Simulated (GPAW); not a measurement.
# CdHgSe2 (P-4m2) in GPAW: equation of state

How stiff is CdHgSe2 in PBEsol, and what volume does it want? The cell is scaled to several volumes.

All numbers are computed with GPAW 26.7.0; they aren't measurements. Logs are shortened: lines on timing, memory, paths and dates and some standing lists are left out, and cuts for length are marked. The log counts tension as positive stress, the text compression.

### 1 The structure

Symmetry: P-4m2, No. 115, tetragonal system. The conventional cell has a = 4.364 Å, b = 4.364 Å, c = 6.159 Å, α = 90.00°, β = 90.00°, γ = 90.00°. Hg (site symmetry -4m2) has 4 Se at 2.68 Å as nearest neighbours. Cd (site symmetry -4m2) has 4 Se at 2.66 Å as nearest neighbours. Se (site symmetry 2mm) has 2 Cd at 2.66 Å and 2 Hg at 2.68 Å as nearest neighbours.

The cell comes from a database or a generator and needn't be the stable form of this composition.

### 2 Equation of state, PBEsol

Contents of run.py:

```python
from ase import Atoms
from ase.eos import EquationOfState
from ase.io import Trajectory
from ase.units import GPa
from gpaw import GPAW, PW, setup_paths

setup_paths.insert(0, '.')

atoms = Atoms(['Hg', 'Cd', 'Se', 'Se'],
              cell=[[4.3642254, 0.0, 0.0],
                    [0.0, 4.3642254, 0.0],
                    [0.0, 0.0, 6.15924203]],
              scaled_positions=[[0.0, 0.0, 0.0],
                                [0.5, 0.5, 0.5],
                                [0.5, 0.0, 0.74699136],
                                [0.0, 0.5, 0.25300864]],
              pbc=True)

traj = Trajectory('eos.traj', 'w')
volumes, energies = [], []
for x in [0.94, 0.96, 0.98, 1.0, 1.02, 1.04, 1.06]:
    a = atoms.copy()
    a.set_cell(atoms.cell * x**(1 / 3), scale_atoms=True)
    calc = GPAW(mode=PW(600),
                xc='PBEsol',
                kpts={'size': (6, 6, 5), 'gamma': True},
                occupations={'name': 'fermi-dirac', 'width': 0.05},
                nbands=31,
                convergence={'density': 1e-05, 'energy': 1e-05},
                maxiter=150,
                txt=f'eos-{x:.2f}.txt')
    a.calc = calc
    energies.append(a.get_potential_energy(force_consistent=True))
    volumes.append(a.get_volume())
    p = -a.get_stress()[:3].mean() / GPa
    calc.write(f'eos-{x:.2f}.gpw')
    traj.write(a)
    print(f'{x:.2f} {volumes[-1]:10.4f} A^3 {energies[-1]:14.6f} eV {p:9.3f} GPa', flush=True)

v0, e0, B = EquationOfState(volumes, energies, eos='birchmurnaghan').fit()
print(f'V0 = {v0:.4f} A^3, E0 = {e0:.6f} eV, B0 = {B / GPa:.2f} GPa')
```

Potentials or basis: PAW data sets generated in the run's folder for this functional, pw.

Run with:

```sh
> gpaw-setup -f PBEsol Cd Hg Se
> OMP_NUM_THREADS=1 python run.py
```

The log of the run:

```text
__  _  _
 | _ |_)|_||  |
 |__||  | ||/\| - 26.7.0

Input parameters:
  mode=PW(ecut=600.0),
  convergence={'density': 1e-05, 'energy': 1e-05},
  kpts=MonkhorstPack(size=(6, 6, 5), gamma=True),
  maxiter=150,
  nbands=31,
  occupations=Occupations(name='fermi-dirac', width=0.05),
  xc=XC(name='PBEsol')

Diagonalizing LCAO Hamiltonian
Converting LCAO to pw mode
    .----------.
   /|          |
  / |          |
 *  |          |
 |  |          |
 |  |  Sed     |
 |  |          |
 | Se----------.
 | /          /
 |/          /
 Hg---------*

Atoms  # Å, Bohr magnetons
|   | symbol |        x |        y |        z |    initial magnetic moments |
|---|--------|----------|----------|----------|-----------------------------|
| 0 |     Hg | 0.000000 | 0.000000 | 0.000000 | ( 0.0000,  0.0000,  0.0000) |
| 1 |     Cd | 2.137567 | 2.137567 | 3.016754 | ( 0.0000,  0.0000,  0.0000) |
| 2 |     Se | 2.137567 | 0.000000 | 4.506978 | ( 0.0000,  0.0000,  0.0000) |
| 3 |     Se | 0.000000 | 2.137567 | 1.526530 | ( 0.0000,  0.0000,  0.0000) |

Unit cell  # Å
| periodic |        x |        y |        z |  lengths |    angles |
|----------|----------|----------|----------|----------|-----------|
|      yes | 4.275135 | 0.000000 | 0.000000 | 4.275135 | 90.000000 |
|      yes | 0.000000 | 4.275135 | 0.000000 | 4.275135 | 90.000000 |
|      yes | 0.000000 | 0.000000 | 6.033508 | 6.033508 | 90.000000 |

Number of symmetries: 8
Symmetry operations  # r_c * U_cc + t_c -> r_c
|   | kind |            matrix            |
|---|------|------------------------------|
| 0 |  E   |  1, 0, 0,  0, 1, 0,  0, 0, 1 |
| 1 |  σ   |  1, 0, 0,  0,-1, 0,  0, 0, 1 |
| 2 |  C2  |  0, 1, 0,  1, 0, 0,  0, 0,-1 |
| 3 |  S4  |  0, 1, 0, -1, 0, 0,  0, 0,-1 |
| 4 |  S4  |  0,-1, 0,  1, 0, 0,  0, 0,-1 |
| 5 |  C2  |  0,-1, 0, -1, 0, 0,  0, 0,-1 |
| 6 |  σ   | -1, 0, 0,  0, 1, 0,  0, 0, 1 |
| 7 |  C2  | -1, 0, 0,  0,-1, 0,  0, 0, 1 |

BZ-sampling:
  Number of BZ points: 180
  Number of IBZ points: 30

  Monkhorst-Pack size: [6, 6, 5]
  Monkhorst-Pack shift: [0.08333333333333333, 0.08333333333333333, 0.0]

K-points  # in reciprocal-cell coordinates
|     |                                coordinates |     weight |
|-----|--------------------------------------------|------------|
|   0 | (  0.00000000,   0.00000000,   0.00000000) | 0.00555556 |
|   1 | (  0.00000000,   0.00000000,   0.20000000) | 0.01111111 |
|   2 | (  0.00000000,   0.00000000,   0.40000000) | 0.01111111 |
|   3 | (  0.16666667,   0.00000000,   0.00000000) | 0.02222222 |
|   4 | (  0.16666667,   0.00000000,   0.20000000) | 0.04444444 |
|   5 | (  0.16666667,   0.00000000,   0.40000000) | 0.04444444 |
|   6 | (  0.16666667,   0.16666667,   0.00000000) | 0.02222222 |
|   7 | (  0.16666667,   0.16666667,   0.20000000) | 0.04444444 |
|   8 | (  0.16666667,   0.16666667,   0.40000000) | 0.04444444 |
|   9 | (  0.33333333,   0.00000000,   0.00000000) | 0.02222222 |
| ... |                                            |            |
|  29 | (  0.50000000,   0.50000000,   0.40000000) | 0.01111111 |

Plane wave coefficients: 3695
Cutoff: 600.0 eV

Spin-components: 1 (collinear spins)
Bands:           31
Projectors:      22
Spin-degeneracy: 2
Datatype:        complex128

Parallelization:
  kpt:    1
  domain: 1
  band:   1

Density:
  Valence electrons: 42.0
  Components: 1
  Grid points: [25 25 35]
  Charge: 0.0  # |e|

Potential:
  Grid points: [25 25 35]

species:
  Hg:
    name:    Mercury
    Z:       80.0
    valence: 18
    core:    62
    charge:  0.0  # [|e|]
    compensation charges:
      type: gauss
      rc: 0.41  # [Å]
      lmax: 2
    cutoffs:
      filter: 2.17  # [Å]
      core: 2.06  # [Å]
    projectors
    | kind |    occ | energy [eV] | rcut [Å] |
    |------|--------|-------------|----------|
    |   6s |  2.000 |      -6.832 |    1.307 |
    |   5p |  6.000 |     -66.590 |    1.291 |
    |   6p |  0.000 |      -1.002 |    1.291 |
    |   5d | 10.000 |      -9.910 |    1.302 |
    |    s |        |      20.379 |    1.307 |
    |    d |        |      17.301 |    1.302 |

    Using partial waves for Hg as LCAO basis

  Cd:
    name:    Cadmium
    Z:       48.0
    valence: 12
    core:    36
    charge:  0.0  # [|e|]
    compensation charges:
      type: gauss
      rc: 0.38  # [Å]
      lmax: 2
    cutoffs:
      filter: 2.12  # [Å]
      core: 2.62  # [Å]
    projectors
    | kind |    occ | energy [eV] | rcut [Å] |
    |------|--------|-------------|----------|
    |   5s |  2.000 |      -5.696 |    1.191 |
    |   5p |  0.000 |      -1.145 |    1.228 |
    |   4d | 10.000 |     -11.735 |    1.164 |
    |    s |        |      21.516 |    1.191 |
    |    p |        |      26.066 |    1.228 |
    |    d |        |      15.476 |    1.164 |

    Using partial waves for Cd as LCAO basis

  Se:
    name:    Selenium
    Z:       34.0
    valence: 6
    core:    28
    charge:  0.0  # [|e|]
    compensation charges:
      type: gauss
      rc: 0.27  # [Å]
      lmax: 2
    cutoffs:
      filter: 1.77  # [Å]
      core: 2.67  # [Å]
    projectors
    | kind |    occ | energy [eV] | rcut [Å] |
    |------|--------|-------------|----------|
    |   4s |  2.000 |     -17.281 |    0.847 |
    |   4p |  4.000 |      -6.511 |    1.005 |
    |    s |        |       9.930 |    0.847 |
    |    p |        |      20.700 |    1.005 |
    |    d |        |       0.000 |    0.847 |

    Using partial waves for Se as LCAO basis

Reference energy: -817229.262118  # eV

eigensolver:
  PPCG
  Converge bands: occupied
  niter=2

density mixing:
  MSR1-Mixer
  Pratt-step length: 0.05
  Maximum mixing coefficient: 0.75
  Old densities: 10
  SVD Regularization: 0.005
  Good broyden scale: 1.0
  Trust region scale: 1.0
  Backstep threshold: 4.0
  History deletion threshold: 6.0
  Fourier metric: weight=20.0, sigma=0.015

occupation numbers:
  Fermi-Dirac:
    width: 0.0500  # eV

poisson solver:
  ecut: 4800.0  # eV

xc functional:
  name: PBEsol with 2 nearest neighbor stencil

convergence criteria:
- Maximum integral of absolute [dens]ity change: 1e-05 electrons / valence electron
- Maximum [total energy] change in last 3 cyles: 1e-05 eV / valence electron
- Maximum integral of absolute [eigenst]ate change: 4e-08 eV^2 / valence electron
maximum number of iterations: 150

SCF iterations
|iter     | |      energy | eigst |  dens |
|---------|-|-------------|-------|-------|
|iter:   1| |  -12.483634 | -0.25 |       |
|iter:   2| |  -12.353167 | -2.27 | -1.30 |
|iter:   3| |  -11.938651 | -1.61 | -1.34 |
|iter:   4| |  -11.944320 | -2.92 | -1.84 |
|iter:   5| |  -11.947158 | -3.38 | -2.27 |
|iter:   6| |  -11.947289 | -4.43 | -2.94 |
|iter:   7| |  -11.947404c| -5.23 | -3.43 |
|iter:   8| |  -11.947433c| -5.60 | -3.82 |
|iter:   9| |  -11.947433c| -7.38 | -4.59 |
|iter:  10| |  -11.947433c| -7.43c| -5.06c|

Converged in 10 steps
Energy contributions relative to reference atoms: (reference = -817229.262118)

Energy contributions:
  Kinetic:          50.580198
  Coulomb:         -43.304542
  Zero:             -2.166003
  External:          0.000000
  Xc:              -17.056316
  Entropy:          -0.001541
  Spinorbit:         0.000000
  ----------------------------
  Free energy:     -11.948204
  Extrapolated:    -11.947433

dipole moment: (-30.479023, -30.479023, -20.794579)  # |e|*Ang

Fermi level: 4.186
Eigenvalues  # (at kpt = [0.000, 0.000, 0.000])
| band index |      eig [eV] | occ [0-2] |
|------------|---------------|-----------|
|          0 |       -58.728 |     2.000 |
|        ... |               |           |
|         14 |        -2.169 |     2.000 |
|         15 |        -0.592 |     2.000 |
|         16 |         1.924 |     2.000 |
|         17 |         1.924 |     2.000 |
|         18 |         3.937 |     1.986 |
|         19 |         4.114 |     1.613 |
|         20 |         4.138 |     1.443 |
|         21 |         4.138 |     1.443 |
|         22 |         7.045 |     0.000 |
|         23 |         7.406 |     0.000 |
|         24 |         9.761 |     0.000 |
|         25 |         9.761 |     0.000 |
|         26 |         9.762 |     0.000 |
|         27 |        12.763 |     0.000 |
|         28 |        13.307 |     0.000 |
|         29 |        14.184 |     0.000 |
|         30 |        14.184 |     0.000 |

No gap
No difference between direct/indirect transitions

Stress tensor  # eV/Ang^3
|         x |         y |         z |
|-----------|-----------|-----------|
| -0.012260 |  0.000000 |  0.000000 |
|  0.000000 | -0.012260 |  0.000000 |
|  0.000000 |  0.000000 | -0.012012 |

# Writing to eos-0.94.gpw (mode='')
```

Run time: 6.2 min. Hardware: 1 thread of Arm Neoverse V2, shared host; peak memory 0.51 GiB.

Results:

| Quantity | Value |
| --- | --- |
| Equilibrium volume | 28.55 Å³/atom |
| Bulk modulus at fixed shape and positions | 52 GPa |
| Pressure derivative of the bulk modulus | 4.8 |

Energy against volume, from the lowest point:
```tsv
volume (Å³/atom)	energy (meV/atom)
27.568	5.60
28.155	0.68
28.741	0.00
29.328	3.08
29.915	9.50
30.501	18.86
31.088	30.86
```

Caveat: the cell was scaled at fixed shape and fractional positions, which overstates the stiffness of a crystal with free parameters, most of all of layers and chains. Spin-orbit coupling is left out, which matters for the levels of Hg.
